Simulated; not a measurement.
# CH₆GaNS: a spread of methods and bases

How do the results and run time of CH₆GaNS respond when the settings are drawn wide?

Method: the settings change from run to run; program: unnamed code, Gaussian basis.

## Step 1: The molecule

The geometry comes from an earlier relaxation with PBE0-D4 in a triple-zeta def2 set; it is a stationary point, not always the lowest conformer.

SMILES `[NH2][GaH][CH2]S`, 10 atoms, charge 0, spin multiplicity 1.

Atoms are counted from 1 here; the program's logs count them from 0.

Bond lengths: N1–Ga2 1.814 Å, N1–H5 1.006 Å, N1–H6 1.006 Å, Ga2–C3 1.970 Å, Ga2–H7 1.563 Å, C3–S4 1.822 Å, C3–H8 1.091 Å, C3–H9 1.089 Å, S4–H10 1.344 Å. Angles: Ga2–N1–H5 124.2°, Ga2–N1–H6 123.6°, H5–N1–H6 111.7°, N1–Ga2–C3 118.8°, N1–Ga2–H7 118.6°, C3–Ga2–H7 122.4°, Ga2–C3–S4 104.3°, Ga2–C3–H8 110.7°, Ga2–C3–H9 117.2°, S4–C3–H8 105.1°, S4–C3–H9 110.6°, H8–C3–H9 108.2°, C3–S4–H10 97.9°.

## Step 2: revPBE0/cc-pVTZ

Set apart from the defaults: multiplicity 3, atoms shaken by 0.03 Å, D3(BJ) with three-body dispersion.

File in.yaml:

```yaml
crystal:
  periodic: [false, false, false]
  atoms:
    - {symbol: N, position_ang: [-1.763365, 1.015950, -0.482707]}
    - {symbol: Ga, position_ang: [-0.110253, 0.727468, 0.287846]}
    - {symbol: C, position_ang: [0.570209, -1.102642, 0.532252]}
    - {symbol: S, position_ang: [1.817322, -1.350067, -0.754111]}
    - {symbol: H, position_ang: [-2.423748, 0.255810, -0.681100]}
    - {symbol: H, position_ang: [-2.093930, 1.965898, -0.734574]}
    - {symbol: H, position_ang: [0.867343, 2.008405, 0.434967]}
    - {symbol: H, position_ang: [-0.225836, -1.844653, 0.240221]}
    - {symbol: H, position_ang: [0.858812, -1.313395, 1.478817]}
    - {symbol: H, position_ang: [2.574126, -0.330971, -0.382782]}
basis:
  gaussian: {orbitals: cc-pVTZ}
magnetization: {spin_polarized: true, initial_magnetization: 2}
hamiltonian: {xc: {name: revPBE0}, dispersion: d3bjatm}
output: {forces: true}
```

Command:

```
> dft run in.yaml --threads 4 --pin off --events-out ev --progress --plain --max-ram 10444MiB
```

The log of the run (excerpt; [...] marks lines left out):

```text
Functional definition: revPBE0
  name "revPBE0"
  cite "Zhang & Yang, Phys. Rev. Lett. 80, 890 (1998) doi:10.1103/PhysRevLett.80.890"
  cite "Adamo & Barone, J. Chem. Phys. 110, 6158 (1999) doi:10.1063/1.478522"
  cite "Perdew, Burke & Ernzerhof, Phys. Rev. Lett. 77, 3865 (1996) doi:10.1103/PhysRevLett.77.3865"
[...]
1395 factors; their error is unknown
[...]
mean field -65829.72886087 eV, -2419.1979146441 hartree, gradient 8.3e-6 eV, S^2 2.007778; 4 other end points of the search recorded, 0 dependent functions left out
[...]
reference -65829.72890508 eV, -2419.1979162689 hartree; 34, 32 occupied and 187, 189 virtual orbitals, 1395 factors
Total energy: -65830.16220236 eV, -2419.2138396500 hartree
Atom 0 at    -1.763365     1.015950    -0.482707 Å, force    -1.152869     0.195122    -1.460843 eV/Å
Atom 1 at    -0.110253     0.727468     0.287846 Å, force     0.326566     1.797239     2.113830 eV/Å
Atom 2 at     0.570209    -1.102642     0.532252 Å, force    -1.975399    -1.332562    -3.696190 eV/Å
Atom 3 at     1.817322    -1.350067    -0.754111 Å, force     0.142671    -0.651648    -0.596910 eV/Å
Atom 4 at    -2.423748     0.255810    -0.681100 Å, force     0.327114     0.874245     0.010910 eV/Å
Atom 5 at    -2.093930     1.965898    -0.734574 Å, force     0.088635    -1.242073     0.470184 eV/Å
Atom 6 at     0.867343     2.008405     0.434967 Å, force    -0.134121    -0.646069    -0.540085 eV/Å
Atom 7 at    -0.225836    -1.844653     0.240221 Å, force     0.551932     0.770642     0.362943 eV/Å
Atom 8 at     0.858812    -1.313395     1.478817 Å, force     1.288644    -0.166605     3.030850 eV/Å
Atom 9 at     2.574126    -0.330971    -0.382782 Å, force     0.536828     0.401709     0.305311 eV/Å
Dipole moment:     0.017128    -0.422409    -0.405908 e Å
```

Run time: 22 s. Hardware: 4 threads of Arm Neoverse V2, shared host; peak memory 1.2 GiB.

Largest force 4.398 eV/Å, dipole 2.82 D, ⟨S²⟩ 2.008.

## Step 3: PBE/def2-TZVPD

This run has density fitting with def2-universal-jkfit, D3(BJ) with three-body dispersion, the search for lower states set to full.

File in.yaml:

```yaml
crystal:
  periodic: [false, false, false]
  atoms:
    - {symbol: N, position_ang: [-1.761657, 1.015248, -0.438163]}
    - {symbol: Ga, position_ang: [-0.096496, 0.743727, 0.227798]}
    - {symbol: C, position_ang: [0.518010, -1.104196, 0.525078]}
    - {symbol: S, position_ang: [1.810606, -1.357320, -0.733878]}
    - {symbol: H, position_ang: [-2.409800, 0.278341, -0.657423]}
    - {symbol: H, position_ang: [-2.101520, 1.912231, -0.739995]}
    - {symbol: H, position_ang: [0.831860, 1.981740, 0.447745]}
    - {symbol: H, position_ang: [-0.268071, -1.817665, 0.272146]}
    - {symbol: H, position_ang: [0.895169, -1.350079, 1.516980]}
    - {symbol: H, position_ang: [2.581899, -0.302017, -0.420288]}
basis:
  gaussian: {orbitals: def2-TZVPD, fitting: {mean_field: def2-universal-jkfit}}
hamiltonian: {xc: {name: PBE}, dispersion: d3bjatm}
scf: {lower_state_search: full}
```

Launched as before.

The log of the run:

```text
Functional definition: PBE
  name "PBE"
  cite "Perdew, Burke & Ernzerhof, Phys. Rev. Lett. 77, 3865 (1996) doi:10.1103/PhysRevLett.77.3865"
  parent pbe
  parameter kappa = 0.804
  parameter beta = 0.06672455060314922
  exchange = pbe_x(kappa = kappa, mu = beta*pi^2/3)
  correlation = pbe_c(beta = beta)
654 factors; integrals over basis functions are off by at most 6.2e-1 eV
mean field evaluation 1: about -65805.0042 eV, gradient 1.0e2 eV
mean field evaluation 2: about -65805.0051 eV, gradient 1.0e2 eV
mean field evaluation 4: about -65820.4928 eV, gradient 3.6e1 eV
mean field evaluation 8: about -65824.0634 eV, gradient 7.2e-1 eV
mean field evaluation 16: about -65824.0647 eV, gradient 7.7e-5 eV
mean field evaluation 32: about -65781.6843 eV, gradient 8.8e1 eV
mean field -65824.06471364 eV, -2418.9897610726 hartree, gradient 7.7e-5 eV, S^2 0.000000; 1 other end points of the search recorded, 0 dependent functions left out
reference -65824.06477919 eV, -2418.9897634816 hartree; 33, 33 occupied and 195, 195 virtual orbitals, 654 factors
Total energy: -65824.26590815 eV, -2418.9971548348 hartree
```

Run time: 3.4 s. Hardware: 4 threads of Arm Neoverse V2, shared host.

## Step 4: wB97M-V/cc-pVTZ-DK

This run has finite nuclei, the search for lower states set to light.

Changes to in.yaml since step 3:

```diff
@@ -14,4 +14,5 @@
 basis:
-  gaussian: {orbitals: def2-TZVPD, fitting: {mean_field: def2-universal-jkfit}}
-hamiltonian: {xc: {name: PBE}, dispersion: d3bjatm}
-scf: {lower_state_search: full}
+  gaussian: {orbitals: cc-pVTZ-DK, nuclear_model: gaussian}
+hamiltonian: {xc: {name: wB97M-V}}
+scf: {lower_state_search: light}
+output: {forces: true}
```

Launched as before.

The log of the run (excerpt; [...] marks lines left out):

```text
Functional definition: wB97M-V
  name "wB97M-V"
  cite "Mardirossian & Head-Gordon, J. Chem. Phys. 144, 214110 (2016) doi:10.1063/1.4952647"
  cite "Becke, J. Chem. Phys. 107, 8554 (1997) doi:10.1063/1.475007"
  cite "Vydrov & Van Voorhis, J. Chem. Phys. 133, 244103 (2010) doi:10.1063/1.3521275"
  # Of w^i u^j: cxij and so on, Table III.
[...]
  gx(w, u) = 1 - cx + cx01*u + cx10*w
  gss(w, u) = css00 + css04*u^4 + css10*w + css20*w^2 + css43*w^4*u^3
  gos(w, u) = cos00 + cos10*w + (cos20 + cos21*u)*w^2 + (cos60 + cos61*u)*w^6
[...]
      + integral(e_c_pw_mod_opposite_spin*gos(b97_w_opposite, b97_u_opposite)) + vv10(b, c)
1371 factors; their error is unknown
317 factors; integrals over basis functions are off by at most 9.6e-6 eV
[...]
Relativity: scalar
Atom 0 at    -1.761657     1.015248    -0.438163 Å, force     0.146193    -0.012549     0.065210 eV/Å
Atom 1 at    -0.096496     0.743727     0.227798 Å, force     0.037950     0.080104     0.026758 eV/Å
Atom 2 at     0.518010    -1.104196     0.525078 Å, force    -0.243710     0.095867     0.175341 eV/Å
Atom 3 at     1.810606    -1.357320    -0.733878 Å, force     0.194922    -0.040138    -0.159521 eV/Å
Atom 4 at    -2.409800     0.278341    -0.657423 Å, force     0.018148     0.015613     0.003617 eV/Å
Atom 5 at    -2.101520     1.912231    -0.739995 Å, force     0.008868    -0.028286     0.000848 eV/Å
Atom 6 at     0.831860     1.981740     0.447745 Å, force    -0.162674    -0.216689    -0.041848 eV/Å
Atom 7 at    -0.268071    -1.817665     0.272146 Å, force     0.070532     0.073231     0.032349 eV/Å
Atom 8 at     0.895169    -1.350079     1.516980 Å, force    -0.046234     0.044949    -0.104418 eV/Å
Atom 9 at     2.581899    -0.302017    -0.420288 Å, force    -0.023995    -0.012102     0.001664 eV/Å
Dipole moment:    -0.267846     0.084181     0.143853 e Å
```

It took 11 s on 4 threads of Arm Neoverse V2, shared host; peak memory 0.83 GiB.

Largest force 0.315 eV/Å, dipole 1.52 D.

## Step 5: PBE-QIDH/STO-3G

Changes to in.yaml since step 4:

```diff
@@ -14,5 +14,4 @@
 basis:
-  gaussian: {orbitals: cc-pVTZ-DK, nuclear_model: gaussian}
-hamiltonian: {xc: {name: wB97M-V}}
-scf: {lower_state_search: light}
+  gaussian: {orbitals: STO-3G}
+hamiltonian: {xc: {name: PBE-QIDH}}
 output: {forces: true}
```

The command is unchanged.

The log of the run (excerpt; [...] marks lines left out):

```text
Functional definition: PBE-QIDH
  name "PBE-QIDH"
  cite "Brémond, Sancho-García, Pérez-Jiménez & Adamo, J. Chem. Phys. 141, 031101 (2014) doi:10.1063/1.4890314"
  cite "Perdew, Burke & Ernzerhof, Phys. Rev. Lett. 77, 3865 (1996) doi:10.1103/PhysRevLett.77.3865"
[...]
501 factors; integrals over basis functions are off by at most 1.1e-4 eV
[...]
mean field -65043.16394605 eV, -2390.2921871774 hartree, gradient 8.5e-6 eV, S^2 0.000000; 0 other end points of the search recorded, 0 dependent functions left out
16 core orbitals not correlated: weight in the atoms' cores, before any rotation towards them, 1.000 or more for the frozen orbitals, at most 0.000 for the correlated occupied ones
reference -65043.16395373 eV, -2390.2921874595 hartree; 17, 17 occupied and 10, 10 virtual orbitals, 501 factors
second order -6.50716340 eV of doubles, -0.00000000 eV of singles
[...]
Atom 0 at    -1.761657     1.015248    -0.438163 Å, force     7.592970    -1.192396     3.087168 eV/Å
Atom 1 at    -0.096496     0.743727     0.227798 Å, force    -3.600898     0.933208    -1.250949 eV/Å
Atom 2 at     0.518010    -1.104196     0.525078 Å, force    -0.782460     2.725857    -0.702559 eV/Å
Atom 3 at     1.810606    -1.357320    -0.733878 Å, force     0.174939    -0.273712    -0.454882 eV/Å
Atom 4 at    -2.409800     0.278341    -0.657423 Å, force    -0.965960    -0.927808    -0.299923 eV/Å
Atom 5 at    -2.101520     1.912231    -0.739995 Å, force    -0.574384     1.167785    -0.494238 eV/Å
Atom 6 at     0.831860     1.981740     0.447745 Å, force    -1.735784    -2.271113    -0.471695 eV/Å
Atom 7 at    -0.268071    -1.817665     0.272146 Å, force    -0.024901    -0.175064     0.127076 eV/Å
Atom 8 at     0.895169    -1.350079     1.516980 Å, force    -0.018393    -0.023304     0.253829 eV/Å
Atom 9 at     2.581899    -0.302017    -0.420288 Å, force    -0.065129     0.036548     0.206171 eV/Å
Dipole moment:    -0.307293     0.142549    -0.050187 e Å
```

It took 1.7 s on 4 threads of Arm Neoverse V2, shared host.

Largest force 8.283 eV/Å, dipole 1.64 D.

## Step 6: PBEsol/def2-SVPD

Options: charge +1, multiplicity 2, density fitting with def2-universal-jkfit, D4 dispersion, relativity set to scalar.

Changes to in.yaml since step 5:

```diff
@@ -14,4 +14,5 @@
 basis:
-  gaussian: {orbitals: STO-3G}
-hamiltonian: {xc: {name: PBE-QIDH}}
-output: {forces: true}
+  gaussian: {orbitals: def2-SVPD, fitting: {mean_field: def2-universal-jkfit}}
+total_charge: 1
+magnetization: {spin_polarized: true, initial_magnetization: 1}
+hamiltonian: {xc: {name: PBEsol}, dispersion: d4, pseudopotentials: {relativity: scalar}}
```

The command is unchanged.

The log of the run:

```text
Functional definition: PBEsol
  name "PBEsol"
  cite "Perdew et al., Phys. Rev. Lett. 100, 136406 (2008) doi:10.1103/PhysRevLett.100.136406"
  cite "Perdew, Burke & Ernzerhof, Phys. Rev. Lett. 77, 3865 (1996) doi:10.1103/PhysRevLett.77.3865"
  parent pbesol
  exchange = pbesol_x
  correlation = pbesol_c
654 factors; integrals over basis functions are off by at most 3.4e-1 eV
mean field evaluation 1: about -66146.8712 eV, gradient 7.6e1 eV
mean field evaluation 2: about -65995.5835 eV, gradient 1.4e2 eV
mean field evaluation 4: about -66166.2306 eV, gradient 2.9e1 eV
mean field evaluation 8: about -66171.7121 eV, gradient 8.2e0 eV
mean field evaluation 16: about -66172.2825 eV, gradient 4.2e-2 eV
mean field evaluation 32: about -66172.0875 eV, gradient 1.2e-2 eV
mean field -66172.28248042 eV, -2431.7865279715 hartree, gradient 2.6e-5 eV, S^2 0.753917; 2 other end points of the search recorded, 0 dependent functions left out
reference -66172.28254627 eV, -2431.7865303914 hartree; 33, 32 occupied and 120, 121 virtual orbitals, 654 factors
Total energy: -66172.34744720 eV, -2431.7889154565 hartree
Relativity: scalar
```

Run time: 4.8 s. Hardware: 4 threads of Arm Neoverse V2, shared host.

⟨S²⟩ 0.754.

(Continued in part 2 of 2.)
